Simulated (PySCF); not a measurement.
**OsF3 (quartet): changing the method**

What do other methods print for OsF3 (quartet)?

Program: PySCF 2.14.0. Level of theory: each script names its method and basis. These are calculated values, not measurements.

1 further run of the same task is left out (for a known fault of the program).

### 1 The starting structure

OsF3 (quartet): 4 atoms, charge 0, spin multiplicity 4.

Bond lengths: Os1–F2 1.844 Å, Os1–F3 1.857 Å, Os1–F4 1.845 Å. Angles: F2–Os1–F3 135.9°, F2–Os1–F4 87.0°, F3–Os1–F4 137.1°.

### 2 Base script

input.py reads:

```python
from pyscf import gto, scf, mp

mol = gto.M(
    atom='Os -0.0237 0.0574 0; F 1.7349 -0.4978 0; F -0.9071 1.6912 0; F -0.4866 -1.7289 0',
    basis='lanl2dz',
    ecp={'Os': 'lanl2dz'},
    charge=0,
    spin=3,
    symmetry=True,
    verbose=4,
)
mf = scf.UHF(mol)
mf.kernel()
mp.MP2(mf, frozen=3).kernel()
mf.dip_moment()
print('orbital energies (hartree):', [e[max(0, n-3):n+3].round(4) for e, n in zip(mf.mo_energy, mol.nelec)])
```

Command:

```sh
$ OMP_NUM_THREADS=1 python input.py
```

The log of the run (excerpt; [...] marks lines left out):

```text
[lines on the frontier levels of each cycle are left out]
PySCF version 2.14.0

[INPUT] verbose = 4
[INPUT] num. atoms = 4
[INPUT] num. electrons = 43
[INPUT] charge = 0
[INPUT] spin (= nelec alpha-beta = 2S) = 3
[INPUT] symmetry True subgroup None
[INPUT] Mole.unit = angstrom
[INPUT] Symbol           X                Y                Z      unit          X                Y                Z       unit  Magmom
[INPUT]  1 Os    -0.023700000000   0.057400000000   0.000000000000 AA   -0.044786509152   0.108470279550   0.000000000000 Bohr   0.0
[INPUT]  2 F      1.734900000000  -0.497800000000   0.000000000000 AA    3.278485853508  -0.940705664808   0.000000000000 Bohr   0.0
[INPUT]  3 F     -0.907100000000   1.691200000000   0.000000000000 AA   -1.714170567593   3.195904821864   0.000000000000 Bohr   0.0
[INPUT]  4 F     -0.486600000000  -1.728900000000   0.000000000000 AA   -0.919540732213  -3.267147496761   0.000000000000 Bohr   0.0

nuclear repulsion = 165.451204286625
point group symmetry = Cs
symmetry origin: [ 0.02329317 -0.00838635  0.        ]
symmetry axis x: [0.87969838 0.47553207 0.        ]
symmetry axis y: [-0.47553207  0.87969838  0.        ]
symmetry axis z: [0. 0. 1.]
num. orbitals of irrep A' = 36
num. orbitals of irrep A" = 13
number of shells = 22
number of NR pGTOs = 113
number of NR cGTOs = 49
basis = lanl2dz
ecp = {'Os': 'lanl2dz'}

******** <class 'pyscf.scf.uhf_symm.SymAdaptedUHF'> ********
method = SymAdaptedUHF
initial guess = minao
damping factor = 0
level_shift factor = 0
DIIS = <class 'pyscf.scf.diis.CDIIS'>
diis_start_cycle = 1
diis_space = 8
diis_damp = 0
SCF conv_tol = 1e-09
SCF conv_tol_grad = None
SCF max_cycles = 50
direct_scf = True
direct_scf_tol = 1e-13
number electrons alpha = 23  beta = 20
Freeze 0 electrons in irreps []
    43 free electrons in irreps A' A"
Set gradient conv threshold to 3.16228e-05
init E= -386.3476817517

cycle= 1 E= -383.023718615734  delta_E= 3.32  |g|= 1.89  |ddm|= 4.34

cycle= 2 E= -380.63931679231  delta_E= 2.38  |g|= 3.12  |ddm|= 5.33

cycle= 3 E= -387.767892211109  delta_E= -7.13  |g|= 1.25  |ddm|= 2.85
cycle= 4 E= -388.45898053419  delta_E= -0.691  |g|= 0.442  |ddm|= 0.839
cycle= 5 E= -388.567166704894  delta_E= -0.108  |g|= 0.176  |ddm|= 0.366
cycle= 6 E= -388.589406967533  delta_E= -0.0222  |g|= 0.0428  |ddm|= 0.159
cycle= 7 E= -388.592035079192  delta_E= -0.00263  |g|= 0.0152  |ddm|= 0.0723
cycle= 8 E= -388.592505535178  delta_E= -0.00047  |g|= 0.00661  |ddm|= 0.0372
cycle= 9 E= -388.592589370903  delta_E= -8.38e-05  |g|= 0.00315  |ddm|= 0.0157
cycle= 10 E= -388.59260439314  delta_E= -1.5e-05  |g|= 0.00156  |ddm|= 0.0059
cycle= 11 E= -388.592610240007  delta_E= -5.85e-06  |g|= 0.000631  |ddm|= 0.00444
cycle= 12 E= -388.592611540603  delta_E= -1.3e-06  |g|= 0.000269  |ddm|= 0.00236
cycle= 13 E= -388.592611832707  delta_E= -2.92e-07  |g|= 0.000188  |ddm|= 0.000999
cycle= 14 E= -388.592612018792  delta_E= -1.86e-07  |g|= 0.000158  |ddm|= 0.00076
cycle= 15 E= -388.592612197183  delta_E= -1.78e-07  |g|= 0.000142  |ddm|= 0.00081
cycle= 16 E= -388.592612508549  delta_E= -3.11e-07  |g|= 0.000121  |ddm|= 0.00161
cycle= 17 E= -388.592612852669  delta_E= -3.44e-07  |g|= 9.77e-05  |ddm|= 0.00225
cycle= 18 E= -388.592613118669  delta_E= -2.66e-07  |g|= 6.82e-05  |ddm|= 0.00253
cycle= 19 E= -388.592613245977  delta_E= -1.27e-07  |g|= 4.77e-05  |ddm|= 0.00208
cycle= 20 E= -388.592613270057  delta_E= -2.41e-08  |g|= 3.93e-05  |ddm|= 0.000573
cycle= 21 E= -388.592613296528  delta_E= -2.65e-08  |g|= 2.63e-05  |ddm|= 0.000861
cycle= 22 E= -388.592613306537  delta_E= -1e-08  |g|= 1.67e-05  |ddm|= 0.000472
cycle= 23 E= -388.592613310516  delta_E= -3.98e-09  |g|= 8.56e-06  |ddm|= 0.000345
cycle= 24 E= -388.592613311168  delta_E= -6.52e-10  |g|= 4.41e-06  |ddm|= 0.000138
Extra cycle  E= -388.592613311193  delta_E= -2.5e-11  |g|= 3.19e-06  |ddm|= 6.66e-06
converged SCF energy = -388.592613311193  <S^2> = 3.7654597  2S+1 = 4.0077224

******** <class 'pyscf.mp.ump2.UMP2'> ********
nocc = (np.int64(20), np.int64(17)), nmo = (46, 46)
frozen orbitals 3
E(UMP2) = -389.067474182535  E_corr = -0.47486087134225
E(SCS-UMP2) = -389.041076469988  E_corr = -0.448463158794902
E_corr(same-spin) = -0.140042177095152
E_corr(oppo-spin) = -0.334818694247098
Dipole moment(X, Y, Z, Debye): -1.05204,  1.80412,  0.00000
orbital energies (hartree): [array([-0.531 , -0.5228, -0.4796, -0.0009,  0.0317,  0.0703]), array([-0.6494, -0.6075, -0.4514, -0.0396,  0.0223,  0.0407])]
```

Run time: 2.3 s. Hardware: 1 thread of Arm Neoverse N1, shared host; peak memory 0.13 GiB.

Base result: E(SCF) = -388.592613 Eh, E(MP2) − E(SCF) = -0.47486 Eh, ⟨S²⟩ = 3.765, μ = 2.09 D (of the SCF density).

No search for the lowest state was made; open d or f shells can end in a higher solution. The quartet is typed in the script; nothing here shows that it is the ground state.

### 3 Frozen orbitals 4

Run 1 changes frozen orbitals: 3 → 4.

Changes to input.py since step 2:

```diff
@@ -13,3 +13,3 @@
 mf.kernel()
-mp.MP2(mf, frozen=3).kernel()
+mp.MP2(mf, frozen=4).kernel()
 mf.dip_moment()
```

Command:

```sh
$ OMP_NUM_THREADS=1 python input.py
```

The log of the run (excerpt; [...] marks lines left out):

```text
[lines on the frontier levels of each cycle are left out]
[... 47 set-up lines left out, the same as in an earlier log ...]
init E= -386.3476817517

cycle= 1 E= -383.023718615734  delta_E= 3.32  |g|= 1.89  |ddm|= 4.34

cycle= 2 E= -380.63931679231  delta_E= 2.38  |g|= 3.12  |ddm|= 5.33

cycle= 3 E= -387.767892211109  delta_E= -7.13  |g|= 1.25  |ddm|= 2.85
cycle= 4 E= -388.45898053419  delta_E= -0.691  |g|= 0.442  |ddm|= 0.839
cycle= 5 E= -388.567166704894  delta_E= -0.108  |g|= 0.176  |ddm|= 0.366
cycle= 6 E= -388.589406967533  delta_E= -0.0222  |g|= 0.0428  |ddm|= 0.159
cycle= 7 E= -388.592035079192  delta_E= -0.00263  |g|= 0.0152  |ddm|= 0.0723
cycle= 8 E= -388.592505535178  delta_E= -0.00047  |g|= 0.00661  |ddm|= 0.0372
cycle= 9 E= -388.592589370903  delta_E= -8.38e-05  |g|= 0.00315  |ddm|= 0.0157
cycle= 10 E= -388.59260439314  delta_E= -1.5e-05  |g|= 0.00156  |ddm|= 0.0059
cycle= 11 E= -388.592610240007  delta_E= -5.85e-06  |g|= 0.000631  |ddm|= 0.00444
cycle= 12 E= -388.592611540603  delta_E= -1.3e-06  |g|= 0.000269  |ddm|= 0.00236
cycle= 13 E= -388.592611832707  delta_E= -2.92e-07  |g|= 0.000188  |ddm|= 0.000999
cycle= 14 E= -388.592612018792  delta_E= -1.86e-07  |g|= 0.000158  |ddm|= 0.00076
cycle= 15 E= -388.592612197183  delta_E= -1.78e-07  |g|= 0.000142  |ddm|= 0.00081
cycle= 16 E= -388.592612508549  delta_E= -3.11e-07  |g|= 0.000121  |ddm|= 0.00161
cycle= 17 E= -388.592612852669  delta_E= -3.44e-07  |g|= 9.77e-05  |ddm|= 0.00225
cycle= 18 E= -388.592613118669  delta_E= -2.66e-07  |g|= 6.82e-05  |ddm|= 0.00253
cycle= 19 E= -388.592613245977  delta_E= -1.27e-07  |g|= 4.77e-05  |ddm|= 0.00208
cycle= 20 E= -388.592613270057  delta_E= -2.41e-08  |g|= 3.93e-05  |ddm|= 0.000573
cycle= 21 E= -388.592613296528  delta_E= -2.65e-08  |g|= 2.63e-05  |ddm|= 0.000861
cycle= 22 E= -388.592613306537  delta_E= -1e-08  |g|= 1.67e-05  |ddm|= 0.000472
cycle= 23 E= -388.592613310516  delta_E= -3.98e-09  |g|= 8.56e-06  |ddm|= 0.000345
cycle= 24 E= -388.592613311168  delta_E= -6.52e-10  |g|= 4.41e-06  |ddm|= 0.000138
Extra cycle  E= -388.592613311193  delta_E= -2.5e-11  |g|= 3.19e-06  |ddm|= 6.66e-06
converged SCF energy = -388.592613311193  <S^2> = 3.7654597  2S+1 = 4.0077224

******** <class 'pyscf.mp.ump2.UMP2'> ********
nocc = (np.int64(19), np.int64(16)), nmo = (45, 45)
frozen orbitals 4
E(UMP2) = -389.063184563068  E_corr = -0.470571251875519
E(SCS-UMP2) = -389.036761739074  E_corr = -0.444148427881163
E_corr(same-spin) = -0.139081239657069
E_corr(oppo-spin) = -0.33149001221845
Dipole moment(X, Y, Z, Debye): -1.05204,  1.80412,  0.00000
orbital energies (hartree): [array([-0.531 , -0.5228, -0.4796, -0.0009,  0.0317,  0.0703]), array([-0.6494, -0.6075, -0.4514, -0.0396,  0.0223,  0.0407])]
```

Wall time 2.2 s (1 thread of Arm Neoverse N1, shared host); peak memory 0.13 GiB.

This run: E(SCF) = -388.592613 Eh (no change), E(MP2) − E(SCF) = -0.47057 Eh, ⟨S²⟩ = 3.765, μ = 2.09 D (of the SCF density).

### 4 Slater, (UKS)

Run 2 changes functional: none (Hartree–Fock) → slater,; SCF type: UHF → UKS; step after the SCF: mp2 → analyze.

Changes to input.py since step 2:

```diff
@@ -1,2 +1,2 @@
-from pyscf import gto, scf, mp
+from pyscf import gto, dft
 
@@ -11,5 +11,5 @@
 )
-mf = scf.UHF(mol)
+mf = dft.UKS(mol, xc='slater,')
 mf.kernel()
-mp.MP2(mf, frozen=3).kernel()
+mf.mulliken_pop()
 mf.dip_moment()
```

Command:

```sh
$ OMP_NUM_THREADS=1 python input.py
```

The log of the run:

```text
[lines on the frontier levels of each cycle are left out]
[... 29 set-up lines left out, the same as in an earlier log ...]
******** <class 'pyscf.dft.uks_symm.SymAdaptedUKS'> ********
method = SymAdaptedUKS
[... 13 set-up lines left out, the same as in an earlier log ...]
XC library pyscf.dft.libxc version 7.0.0
    S. Lehtola, C. Steigemann, M. J.T. Oliveira, and M. A.L. Marques.,  SoftwareX 7, 1–5 (2018)
XC functionals = slater,
    P. A. M. Dirac.,  Math. Proc. Cambridge Philos. Soc. 26, 376 (1930)
    F. Bloch.,  Z. Phys. 57, 545 (1929)
radial grids:
    Treutler-Ahlrichs [JCP 102, 346 (1995); DOI:10.1063/1.469408] (M4) radial grids
[... 1 set-up line left out, the same as in an earlier log ...]
becke partition: Becke, JCP 88, 2547 (1988); DOI:10.1063/1.454033
pruning grids: <function nwchem_prune>
grids dens level: 3
symmetrized grids: True
atomic radii adjust function: <function treutler_atomic_radii_adjust>
small_rho_cutoff = 0
[... 3 set-up lines left out, the same as in an earlier log ...]
tot grids = 67096
init E= -384.168270291976

cycle= 1 E= -379.311861854084  delta_E= 4.86  |g|= 2.06  |ddm|= 4.24

cycle= 2 E= -367.480682147694  delta_E= 11.8  |g|= 4.95  |ddm|= 6.49

cycle= 3 E= -377.867903115156  delta_E= -10.4  |g|=  2.8  |ddm|= 4.07
cycle= 4 E= -379.303361600322  delta_E= -1.44  |g|= 3.23  |ddm|= 2.63

cycle= 5 E= -384.736750049387  delta_E= -5.43  |g|= 1.35  |ddm|= 1.95

cycle= 6 E= -385.183619770367  delta_E= -0.447  |g|= 1.04  |ddm|= 0.857

cycle= 7 E= -384.962455540099  delta_E= 0.221  |g|=  1.3  |ddm|= 1.16
cycle= 8 E= -385.504132075493  delta_E= -0.542  |g|= 0.544  |ddm|= 0.681
cycle= 9 E= -385.62510292207  delta_E= -0.121  |g|= 0.245  |ddm|= 0.338
cycle= 10 E= -385.652955283088  delta_E= -0.0279  |g|= 0.0686  |ddm|= 0.193
cycle= 11 E= -385.654652113938  delta_E= -0.0017  |g|= 0.0147  |ddm|= 0.0533
cycle= 12 E= -385.654699819002  delta_E= -4.77e-05  |g|= 0.0116  |ddm|= 0.0249
cycle= 13 E= -385.654772317103  delta_E= -7.25e-05  |g|= 0.000504  |ddm|= 0.0111
cycle= 14 E= -385.654772547761  delta_E= -2.31e-07  |g|= 0.000237  |ddm|= 0.00105
cycle= 15 E= -385.654772576379  delta_E= -2.86e-08  |g|= 5.41e-05  |ddm|= 0.000316
cycle= 16 E= -385.654772577796  delta_E= -1.42e-09  |g|= 9.02e-06  |ddm|= 4.99e-05
cycle= 17 E= -385.654772577823  delta_E= -2.73e-11  |g|= 6e-06  |ddm|= 1.15e-05
Extra cycle  E= -385.654772577647  delta_E= 1.76e-10  |g|= 2.17e-05  |ddm|= 1.96e-05
converged SCF energy = -385.654772577647  <S^2> = 3.7590141  2S+1 = 4.0045045
 ** Mulliken pop       alpha | beta **
pop of  0 Os 5s        0.98899 | 0.98422
pop of  0 Os 6s        0.18401 | 0.16304
pop of  0 Os 7s        0.31057 | 0.27072
pop of  0 Os 5px       1.00164 | 1.00162
pop of  0 Os 5py       1.00271 | 1.00225
pop of  0 Os 5pz       1.00025 | 1.00004
pop of  0 Os 6px       0.04737 | 0.03861
pop of  0 Os 6py       0.03960 | 0.02931
pop of  0 Os 6pz       0.05009 | 0.04816
pop of  0 Os 7px       0.00483 | 0.00616
pop of  0 Os 7py       0.00741 | 0.00792
pop of  0 Os 7pz       0.00211 | 0.00316
pop of  0 Os 5dxy      0.64877 | 0.23842
pop of  0 Os 5dyz      0.85930 | 0.14298
pop of  0 Os 5dz^2     0.69536 | 0.59176
pop of  0 Os 5dxz      0.84732 | 0.11496
pop of  0 Os 5dx2-y2    0.45558 | 0.25839
pop of  0 Os 6dxy      0.12266 | 0.08113
pop of  0 Os 6dyz      0.15774 | 0.08168
pop of  0 Os 6dz^2     0.14830 | 0.15032
pop of  0 Os 6dxz      0.16309 | 0.06137
pop of  0 Os 6dx2-y2    0.08553 | 0.06308
pop of  1 F 1s        0.99934 | 0.99935
pop of  1 F 2s        0.50058 | 0.49465
pop of  1 F 3s        0.47908 | 0.48420
pop of  1 F 2px       0.58727 | 0.60663
pop of  1 F 2py       0.71631 | 0.62185
pop of  1 F 2pz       0.72020 | 0.59873
pop of  1 F 3px       0.23176 | 0.24034
pop of  1 F 3py       0.24729 | 0.24181
pop of  1 F 3pz       0.25259 | 0.24309
pop of  2 F 1s        0.99934 | 0.99934
pop of  2 F 2s        0.49797 | 0.49540
pop of  2 F 3s        0.48135 | 0.48362
pop of  2 F 2px       0.62659 | 0.63876
pop of  2 F 2py       0.62912 | 0.62106
pop of  2 F 2pz       0.72040 | 0.61606
pop of  2 F 3px       0.24324 | 0.24848
pop of  2 F 3py       0.25453 | 0.24850
pop of  2 F 3pz       0.25417 | 0.24798
pop of  3 F 1s        0.99934 | 0.99935
pop of  3 F 2s        0.50053 | 0.49458
pop of  3 F 3s        0.47895 | 0.48408
pop of  3 F 2px       0.69854 | 0.63874
pop of  3 F 2py       0.60578 | 0.58956
pop of  3 F 2pz       0.72001 | 0.59856
pop of  3 F 3px       0.24618 | 0.24490
pop of  3 F 3py       0.23359 | 0.23785
pop of  3 F 3pz       0.25272 | 0.24323
In total            23.00000 | 20.00000
 ** Mulliken atomic charges   ( Nelec_alpha | Nelec_beta ) **
charge of  0Os =      0.83748  (     8.82323      6.33929 )
charge of  1F =     -0.26508  (     4.73442      4.53066 )
charge of  2F =     -0.30594  (     4.70672      4.59922 )
charge of  3F =     -0.26647  (     4.73563      4.53084 )
Dipole moment(X, Y, Z, Debye): -0.39130,  0.68567,  0.00000
orbital energies (hartree): [array([-0.2447, -0.2224, -0.2205, -0.1561, -0.036 , -0.0119]), array([-0.3581, -0.3348, -0.2016, -0.1745, -0.1563, -0.1548])]
```

It took 5.9 s on 1 thread of Arm Neoverse N1, shared host; peak memory 0.17 GiB.

The functional (slater,) was meant as a poor choice, so the numbers below may not describe OsF3 (quartet) as the base run means it. This run: E(SCF) = -385.654773 Eh, ⟨S²⟩ = 3.759, μ = 0.79 D.

[end of part 1 of 2]
